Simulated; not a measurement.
# ZrI2F2: single points with varied inputs

Aim: run ZrI2F2 under a spread of inputs, and see what each costs and gives.

The runs use an electronic-structure code, Gaussian basis; the settings change from run to run.

**1. The relaxed structure**

The structure was relaxed beforehand with PBE0-D4 in a triple-zeta def2 set. Zr, I take a core potential in def2 sets; no spin-orbit term is included.

5 atoms, charge 0, spin multiplicity 1.

Atoms are counted from 1 here; the program's logs count them from 0.

Bond lengths: F1–Zr2 1.878 Å, Zr2–F3 1.878 Å, Zr2–I4 2.698 Å, Zr2–I5 2.698 Å. Angles: F1–Zr2–F3 108.7°, F1–Zr2–I4 109.5°, F1–Zr2–I5 109.5°, F3–Zr2–I4 109.5°, F3–Zr2–I5 109.5°, I4–Zr2–I5 109.9°.

**2. wB97X/def2-SVPD**

Options: atoms shaken by 0.15 Å, the search for lower states set to full.

The input, in.yaml:

```yaml
crystal:
  periodic: [false, false, false]
  atoms:
    - {symbol: F, position_ang: [-0.014005, -0.496579, 1.987171]}
    - {symbol: Zr, position_ang: [0.318258, 0.008945, 0.168981]}
    - {symbol: F, position_ang: [1.379037, -1.153284, -1.091768]}
    - {symbol: I, position_ang: [-2.381759, -0.704824, -0.772941]}
    - {symbol: I, position_ang: [1.137661, 2.763503, -0.395628]}
basis:
  gaussian: {orbitals: def2-SVPD}
hamiltonian: {xc: {name: wB97X}}
scf: {lower_state_search: full}
```

Run with:

```console
$ dft run in.yaml --threads 4 --pin off --events-out ev --progress --plain --max-ram 10444MiB
```

What it wrote:

```text
Functional definition: wB97X
  name "wB97X"
  cite "Chai & Head-Gordon, J. Chem. Phys. 128, 084106 (2008) doi:10.1063/1.2834918"
  cite "Becke, J. Chem. Phys. 107, 8554 (1997) doi:10.1063/1.475007"
  parameter omega = 0.3/bohr
  parameter cx = 0.157706
  parameter cx1 = 0.726479
  parameter cx2 = 1.04760
  parameter cx3 = -5.70635
  parameter cx4 = 13.2794
  parameter css1 = -4.33879
  parameter css2 = 18.2308
  parameter css3 = -31.7430
  parameter css4 = 17.2901
  parameter cos1 = 2.37031
  parameter cos2 = -11.3995
  parameter cos3 = 6.58405
  parameter cos4 = -3.78132
  # The coefficients of nought are those of the uniform gas.
  exchange = spin_sum(e_x_unif_sr(omega)*poly(b97_u_x, 1 - cx, cx1, cx2, cx3, cx4)) + cx*exact_x_sr(omega)
      + exact_x_lr(omega)
  correlation = spin_sum(e_c_pw_same_spin*poly(b97_u_same, 1, css1, css2, css3, css4))
      + integral(e_c_pw_opposite_spin*poly(b97_u_opposite, 1, cos1, cos2, cos3, cos4))
1502 factors; their error is unknown
480 factors; integrals over basis functions are off by at most 3.9e-5 eV
mean field evaluation 1: about -22912.4548 eV, gradient 5.9e1 eV
mean field evaluation 2: about -22886.7403 eV, gradient 1.4e2 eV
mean field evaluation 4: about -22920.3067 eV, gradient 3.9e0 eV
mean field evaluation 8: about -22920.3512 eV, gradient 1.6e-1 eV
mean field evaluation 16: about -22920.5407 eV, gradient 5.5e-4 eV
mean field evaluation 32: about -22920.3408 eV, gradient 2.0e-1 eV
mean field evaluation 64: about -22920.5407 eV, gradient 9.0e-5 eV
mean field -22920.54070122 eV, -842.3143346694 hartree, gradient 7.7e-5 eV, S^2 0.000000; 3 other end points of the search recorded, 0 dependent functions left out
reference -22920.54063216 eV, -842.3143321314 hartree; 40, 40 occupied and 110, 110 virtual orbitals, 1502 factors
Total energy: -22920.54063216 eV, -842.3143321314 hartree
```

Wall time 8 s (4 threads of Intel Xeon 6975P-C, shared host); peak memory 0.68 GiB.

**3. r2SCAN0/def2-TZVPD**

Set apart from the defaults: unrestricted orbitals, atoms shaken by 0.03 Å, D4 dispersion, high accuracy, the search for lower states set to full.

The input, in.yaml:

```yaml
crystal:
  periodic: [false, false, false]
  atoms:
    - {symbol: F, position_ang: [0.261988, -0.486311, 1.895135]}
    - {symbol: Zr, position_ang: [0.141763, -0.159254, 0.091987]}
    - {symbol: F, position_ang: [1.378048, -1.301201, -0.849215]}
    - {symbol: I, position_ang: [-2.348979, -0.617931, -0.830599]}
    - {symbol: I, position_ang: [0.681084, 2.487150, -0.299452]}
basis:
  gaussian: {orbitals: def2-TZVPD}
magnetization: {spin_polarized: true, initial_magnetization: 0}
hamiltonian: {xc: {name: r2SCAN0}, dispersion: d4}
accuracy: high
scf: {lower_state_search: full}
output: {forces: true}
```

Same command.

What it wrote, shortened:

```text
Functional definition: r2SCAN0
  name "r2SCAN0"
  cite "Bursch, Neugebauer, Ehlert & Grimme, J. Chem. Phys. 156, 134105 (2022) doi:10.1063/5.0086040"
  cite "Furness, Kaplan, Ning, Perdew & Sun, J. Phys. Chem. Lett. 11, 8208 (2020) doi:10.1021/acs.jpclett.0c02405"
  cite "Furness, Kaplan, Ning, Perdew & Sun, J. Phys. Chem. Lett. 11, 9248 (2020) doi:10.1021/acs.jpclett.0c03077"
  parent r2scan
[...]
3999 factors; integrals over basis functions are off by at most 1.4e-8 eV
[...]
mean field -22928.99767248 eV, -842.6251226308 hartree, gradient 6.3e-8 eV, S^2 0.000000; 5 other end points of the search recorded, 0 dependent functions left out
[...]
reference -22928.99767967 eV, -842.6251228951 hartree; 40, 40 occupied and 198, 198 virtual orbitals, 3999 factors
Total energy: -22929.05237926 eV, -842.6271330680 hartree
Atom 0 at     0.261988    -0.486311     1.895135 Å, force     0.022738    -0.255868     1.073838 eV/Å
Atom 1 at     0.141763    -0.159254     0.091987 Å, force     0.745672    -0.103979    -1.794533 eV/Å
Atom 2 at     1.378048    -1.301201    -0.849215 Å, force    -0.749084     0.746365     0.619731 eV/Å
Atom 3 at    -2.348979    -0.617931    -0.830599 Å, force    -0.008618    -0.046233     0.063212 eV/Å
Atom 4 at     0.681084     2.487150    -0.299452 Å, force    -0.010709    -0.340285     0.037752 eV/Å
Dipole moment:    -0.081267     0.022247     0.049270 e Å
```

Wall time 85 s (4 threads of Intel Xeon 6975P-C, shared host); peak memory 2.5 GiB.

Largest force 1.946 eV/Å, dipole 0.47 D, ⟨S²⟩ 0.000.

**4. BLYP/def2-SVPD**

Set apart from the defaults: charge -1, multiplicity 2, atoms shaken by 0.15 Å.

The input, in.yaml:

```yaml
crystal:
  periodic: [false, false, false]
  atoms:
    - {symbol: F, position_ang: [0.484719, -0.255750, 2.082338]}
    - {symbol: Zr, position_ang: [0.044518, 0.070636, -0.015230]}
    - {symbol: F, position_ang: [1.309580, -1.042798, -0.881358]}
    - {symbol: I, position_ang: [-2.332224, -0.617338, -0.742304]}
    - {symbol: I, position_ang: [0.756200, 2.800723, -0.364511]}
basis:
  gaussian: {orbitals: def2-SVPD}
total_charge: -1
magnetization: {spin_polarized: true, initial_magnetization: 1}
hamiltonian: {xc: {name: BLYP}}
```

Same command.

What it wrote, shortened:

```text
Functional definition: BLYP
  name "BLYP"
  cite "Becke, Phys. Rev. A 38, 3098 (1988) doi:10.1103/PhysRevA.38.3098"
  cite "Lee, Yang & Parr, Phys. Rev. B 37, 785 (1988) doi:10.1103/PhysRevB.37.785"
[...]
1410 factors; their error is unknown
[...]
mean field -22916.77698197 eV, -842.1760205379 hartree, gradient 9.0e-6 eV, S^2 0.751949; 10 other end points of the search recorded, 0 dependent functions left out
reference -22916.77733720 eV, -842.1760335924 hartree; 41, 40 occupied and 109, 110 virtual orbitals, 1410 factors
Total energy: -22916.77733720 eV, -842.1760335924 hartree
```

It took 12 s on 4 threads of Intel Xeon 6975P-C, shared host; peak memory 0.5 GiB.

⟨S²⟩ 0.752.

**5. RPBE/def2-TZVPP**

Options: coordinates scaled by 0.92, density fitting with def2-universal-jkfit, finite nuclei, D4 dispersion.

The input, in.yaml:

```yaml
crystal:
  periodic: [false, false, false]
  atoms:
    - {symbol: F, position_ang: [0.184331, -0.485812, 1.751900]}
    - {symbol: Zr, position_ang: [0.109647, -0.126873, 0.063619]}
    - {symbol: F, position_ang: [1.243429, -1.131002, -0.767628]}
    - {symbol: I, position_ang: [-2.178955, -0.582737, -0.781750]}
    - {symbol: I, position_ang: [0.687365, 2.258713, -0.304321]}
basis:
  gaussian: {orbitals: def2-TZVPP, fitting: {mean_field: def2-universal-jkfit}, nuclear_model: gaussian}
hamiltonian: {xc: {name: RPBE}, dispersion: d4}
```

Launched as before.

What it wrote:

```text
Functional definition: RPBE
  name "RPBE"
  cite "Hammer, Hansen & Nørskov, Phys. Rev. B 59, 7413 (1999) doi:10.1103/PhysRevB.59.7413"
  cite "Perdew, Burke & Ernzerhof, Phys. Rev. Lett. 77, 3865 (1996) doi:10.1103/PhysRevLett.77.3865"
  parameter kappa = 0.804
  parameter beta = 0.06672455060314922
  exchange = rpbe_x(kappa = kappa, mu = beta*pi^2/3)
  correlation = pbe_c(beta = beta)
845 factors; integrals over basis functions are off by at most 1.6e0 eV
mean field evaluation 1: about -22922.4269 eV, gradient 6.3e1 eV
mean field evaluation 2: about -22894.5933 eV, gradient 1.4e2 eV
mean field evaluation 4: about -22928.4849 eV, gradient 1.7e1 eV
mean field evaluation 8: about -22929.0630 eV, gradient 5.1e-2 eV
mean field evaluation 16: about -22929.0660 eV, gradient 4.3e-5 eV
mean field -22929.06599232 eV, -842.6276333387 hartree, gradient 4.3e-5 eV, S^2 0.000000; 0 other end points of the search recorded, 0 dependent functions left out
reference -22929.06604760 eV, -842.6276353699 hartree; 40, 40 occupied and 178, 178 virtual orbitals, 845 factors
Total energy: -22929.57795931 eV, -842.6464477784 hartree
```

It took 1.1 s on 4 threads of Intel Xeon 6975P-C, shared host; peak memory 0.35 GiB.

**6. HSE06/x2c-TZVPPall**

Options: charge -1, multiplicity 2.

The input, in.yaml:

```yaml
crystal:
  periodic: [false, false, false]
  atoms:
    - {symbol: F, position_ang: [0.200360, -0.528056, 1.904239]}
    - {symbol: Zr, position_ang: [0.119181, -0.137906, 0.069152]}
    - {symbol: F, position_ang: [1.351553, -1.229350, -0.834378]}
    - {symbol: I, position_ang: [-2.368429, -0.633410, -0.849728]}
    - {symbol: I, position_ang: [0.747136, 2.455122, -0.330784]}
basis:
  gaussian: {orbitals: x2c-TZVPPall}
total_charge: -1
magnetization: {spin_polarized: true, initial_magnetization: 1}
hamiltonian: {xc: {name: HSE06}}
```

Launched as before.

What it wrote, shortened:

```text
Functional definition: HSE06
  name "HSE06"
  cite "Heyd, Scuseria & Ernzerhof, J. Chem. Phys. 118, 8207 (2003) doi:10.1063/1.1564060"
  cite "Krukau, Vydrov, Izmaylov & Scuseria, J. Chem. Phys. 125, 224106 (2006) doi:10.1063/1.2404663"
  cite "Heyd & Scuseria, J. Chem. Phys. 120, 7274 (2004) doi:10.1063/1.1668634"
  cite "Ernzerhof & Perdew, J. Chem. Phys. 109, 3313 (1998) doi:10.1063/1.476928"
  cite "Perdew, Burke & Ernzerhof, Phys. Rev. Lett. 77, 3865 (1996) doi:10.1103/PhysRevLett.77.3865"
  parent pbe
[...]
  # The whole range is PBE's own exchange, as in plane waves. The composition of these papers is wPBEh.
[...]
2198 factors; integrals over basis functions are off by at most 9.3e-4 eV
91 factors; integrals over basis functions are off by at most 4.2e-6 eV
[...]
mean field -490598.85831110 eV, -18029.1755030831 hartree, gradient 8.1e-6 eV, S^2 0.753144; 7 other end points of the search recorded, 0 dependent functions left out
reference -490598.85837305 eV, -18029.1755053597 hartree; 83, 82 occupied and 178, 179 virtual orbitals, 2198 factors
Total energy: -490598.85837305 eV, -18029.1755053597 hartree
Relativity: scalar
```

Run time: 33 s. Hardware: 4 threads of Intel Xeon 6975P-C, shared host; peak memory 1.9 GiB.

⟨S²⟩ 0.753.

**7. PBE0-DH/def2-SVPD**

Set apart from the defaults: finite nuclei.

in.yaml: that of step 6 with these lines changed.

```diff
@@ -9,5 +9,3 @@
 basis:
-  gaussian: {orbitals: x2c-TZVPPall}
-total_charge: -1
-magnetization: {spin_polarized: true, initial_magnetization: 1}
-hamiltonian: {xc: {name: HSE06}}
+  gaussian: {orbitals: def2-SVPD, nuclear_model: gaussian}
+hamiltonian: {xc: {name: PBE0-DH}}
```

Launched as before.

What it wrote, shortened:

```text
Functional definition: PBE0-DH
  name "PBE0-DH"
  cite "Brémond & Adamo, J. Chem. Phys. 135, 024106 (2011) doi:10.1063/1.3604569"
  cite "Perdew, Burke & Ernzerhof, Phys. Rev. Lett. 77, 3865 (1996) doi:10.1103/PhysRevLett.77.3865"
[...]
1645 factors; integrals over basis functions are off by at most 3.5e-4 eV
[...]
mean field -22904.83468223 eV, -841.7371491174 hartree, gradient 6.7e-6 eV, S^2 0.000000; 0 other end points of the search recorded, 0 dependent functions left out
10 core orbitals not correlated: weight in the atoms' cores, before any rotation towards them, 1.000 or more for the frozen orbitals, at most 0.000 for the correlated occupied ones
reference -22904.83472722 eV, -841.7371507707 hartree; 30, 30 occupied and 110, 110 virtual orbitals, 1645 factors
second order -30.92399603 eV of doubles, -0.00000000 eV of singles
Total energy: -22908.70022672 eV, -841.8792052573 hartree
```

Run time: 2.5 s. Hardware: 4 threads of Intel Xeon 6975P-C, shared host; peak memory 0.5 GiB.

**8. rPW86-PBE/x2c-TZVPPall**

Set apart from the defaults: atoms shaken by 0.03 Å, rVV10 dispersion.

The input, in.yaml:

```yaml
crystal:
  periodic: [false, false, false]
  atoms:
    - {symbol: F, position_ang: [0.196000, -0.551094, 1.948371]}
    - {symbol: Zr, position_ang: [0.091061, -0.104912, 0.077742]}
    - {symbol: F, position_ang: [1.338536, -1.284304, -0.812784]}
    - {symbol: I, position_ang: [-2.329077, -0.606297, -0.841975]}
    - {symbol: I, position_ang: [0.745057, 2.442693, -0.265398]}
basis:
  gaussian: {orbitals: x2c-TZVPPall}
hamiltonian: {xc: {name: rPW86-PBE}, dispersion: rvv10}
```

Same command.

What it wrote, shortened:

```text
Functional definition: rPW86-PBE+rVV10
  name "rPW86-PBE+rVV10"
  cite "Murray, Lee & Langreth, J. Chem. Theory Comput. 5, 2754 (2009) doi:10.1021/ct900365q"
  cite "Perdew, Burke & Ernzerhof, Phys. Rev. Lett. 77, 3865 (1996) doi:10.1103/PhysRevLett.77.3865"
  cite "Vydrov & Van Voorhis, J. Chem. Phys. 133, 244103 (2010) doi:10.1063/1.3521275"
  cite "Sabatini, Gorni & de Gironcoli, Phys. Rev. B 87, 041108(R) (2013) doi:10.1103/PhysRevB.87.041108"
  parent "pbe"
[...]
1833 factors; their error is unknown
[...]
mean field -490740.27309247 eV, -18034.3724004440 hartree, gradient 5.6e-5 eV, S^2 0.000000; 0 other end points of the search recorded, 0 dependent functions left out
reference -490740.27324297 eV, -18034.3724059748 hartree; 82, 82 occupied and 179, 179 virtual orbitals, 1833 factors
Total energy: -490740.27324297 eV, -18034.3724059748 hartree
Relativity: scalar
```

Wall time 6 s (4 threads of Intel Xeon 6975P-C, shared host); peak memory 0.63 GiB.

**9. wPBEh/x2c-TZVPPall**

This run has atoms shaken by 0.08 Å, a point charge of 2.00 e beside it, high accuracy.

The input, in.yaml:

```yaml
crystal:
  periodic: [false, false, false]
  atoms:
    - {symbol: F, position_ang: [0.092822, -0.541924, 1.960586]}
    - {symbol: Zr, position_ang: [0.229227, -0.172861, 0.127889]}
    - {symbol: F, position_ang: [1.319890, -1.443704, -0.851591]}
    - {symbol: I, position_ang: [-2.349097, -0.710841, -0.746766]}
    - {symbol: I, position_ang: [0.685333, 2.506245, -0.386348]}
basis:
  gaussian: {orbitals: x2c-TZVPPall, point_charges: [{charge: 2.00, position_ang: [4.614, -0.027, 0.097]}]}
hamiltonian: {xc: {name: wPBEh}}
accuracy: high
```

Same command.

What it wrote, shortened:

```text
Functional definition: wPBEh
  name "wPBEh"
  cite "Heyd, Scuseria & Ernzerhof, J. Chem. Phys. 118, 8207 (2003) doi:10.1063/1.1564060"
  cite "Krukau, Vydrov, Izmaylov & Scuseria, J. Chem. Phys. 125, 224106 (2006) doi:10.1063/1.2404663"
  cite "Heyd & Scuseria, J. Chem. Phys. 120, 7274 (2004) doi:10.1063/1.1668634"
  cite "Ernzerhof & Perdew, J. Chem. Phys. 109, 3313 (1998) doi:10.1063/1.476928"
  cite "Perdew, Burke & Ernzerhof, Phys. Rev. Lett. 77, 3865 (1996) doi:10.1103/PhysRevLett.77.3865"
  parent pbe
[...]
4267 factors; integrals over basis functions are off by at most 4.0e-8 eV
133 factors; integrals over basis functions are off by at most 9.8e-10 eV
[...]
mean field -490592.45390341 eV, -18028.9401454416 hartree, gradient 9.2e-8 eV, S^2 0.000000; 4 other end points of the search recorded, 0 dependent functions left out
reference -490592.45390792 eV, -18028.9401456075 hartree; 82, 82 occupied and 179, 179 virtual orbitals, 4267 factors
Total energy: -490592.45390792 eV, -18028.9401456075 hartree
Relativity: scalar
```

Wall time 33 s (4 threads of Intel Xeon 6975P-C, shared host); peak memory 2.5 GiB.

**10. B3LYP5/def2-mTZVP**

Set apart from the defaults: atoms shaken by 0.15 Å, high accuracy.

The input, in.yaml:

```yaml
crystal:
  periodic: [false, false, false]
  atoms:
    - {symbol: F, position_ang: [0.145890, -0.453788, 1.809678]}
    - {symbol: Zr, position_ang: [0.149754, 0.104086, 0.185478]}
    - {symbol: F, position_ang: [1.293296, -1.117039, -0.900813]}
    - {symbol: I, position_ang: [-2.516378, -0.779973, -0.944852]}
    - {symbol: I, position_ang: [0.675863, 2.494952, -0.263174]}
basis:
  gaussian: {orbitals: def2-mTZVP}
hamiltonian: {xc: {name: B3LYP5}}
accuracy: high
```

Launched as before.

What it wrote, shortened:

```text
Functional definition: B3LYP5
  name "B3LYP5"
  cite "Stephens, Devlin, Chabalowski & Frisch, J. Phys. Chem. 98, 11623 (1994) doi:10.1021/j100096a001"
  cite "Becke, Phys. Rev. A 38, 3098 (1988) doi:10.1103/PhysRevA.38.3098"
  cite "Lee, Yang & Parr, Phys. Rev. B 37, 785 (1988) doi:10.1103/PhysRevB.37.785"
  cite "Vosko, Wilk & Nusair, Can. J. Phys. 58, 1200 (1980) doi:10.1139/p80-159"
[...]
2688 factors; integrals over basis functions are off by at most 3.3e-8 eV
[...]
mean field -22917.77331089 eV, -842.2126349506 hartree, gradient 2.1e-8 eV, S^2 0.000000; 0 other end points of the search recorded, 0 dependent functions left out
reference -22917.77335270 eV, -842.2126364871 hartree; 40, 40 occupied and 103, 103 virtual orbitals, 2688 factors
Total energy: -22917.77335270 eV, -842.2126364871 hartree
```

Run time: 3.7 s. Hardware: 4 threads of Intel Xeon 6975P-C, shared host; peak memory 0.76 GiB.

**11. All runs side by side**

| level | charge | multiplicity | geometry | functions | energy (eV) | time |
| --- | --- | --- | --- | --- | --- | --- |
| wB97X/def2-SVPD | 0 | 1 | shaken | 150 | -22920.541 | 8 s |
| r2SCAN0/def2-TZVPD | 0 | 1 | shaken | 238 | -22929.052 | 85 s |
| BLYP/def2-SVPD | -1 | 2 | shaken | 150 | -22916.777 | 12 s |
| RPBE/def2-TZVPP | 0 | 1 | scaled | 218 | -22929.578 | 1.1 s |
| HSE06/x2c-TZVPPall | -1 | 2 | relaxed | 261 | -490598.858 | 33 s |
| PBE0-DH/def2-SVPD | 0 | 1 | relaxed | 150 | -22908.700 | 2.5 s |
| rPW86-PBE/x2c-TZVPPall | 0 | 1 | shaken | 261 | -490740.273 | 6 s |
| wPBEh/x2c-TZVPPall | 0 | 1 | shaken, point charge | 261 | -490592.454 | 33 s |
| B3LYP5/def2-mTZVP | 0 | 1 | shaken | 143 | -22917.773 | 3.7 s |

**12. What came out**

| quantity | value |
| --- | --- |
| runs | 9 |
| quickest | RPBE/def2-TZVPP, 1.1 s |
| slowest | r2SCAN0/def2-TZVPD, 85 s |

What this shows: The runs differ in state or geometry as well as level, so their energies can't be set against each other. r2SCAN0/def2-TZVPD took 81 times as long as RPBE/def2-TZVPP. The jobs differ in tasks and options as well as level.
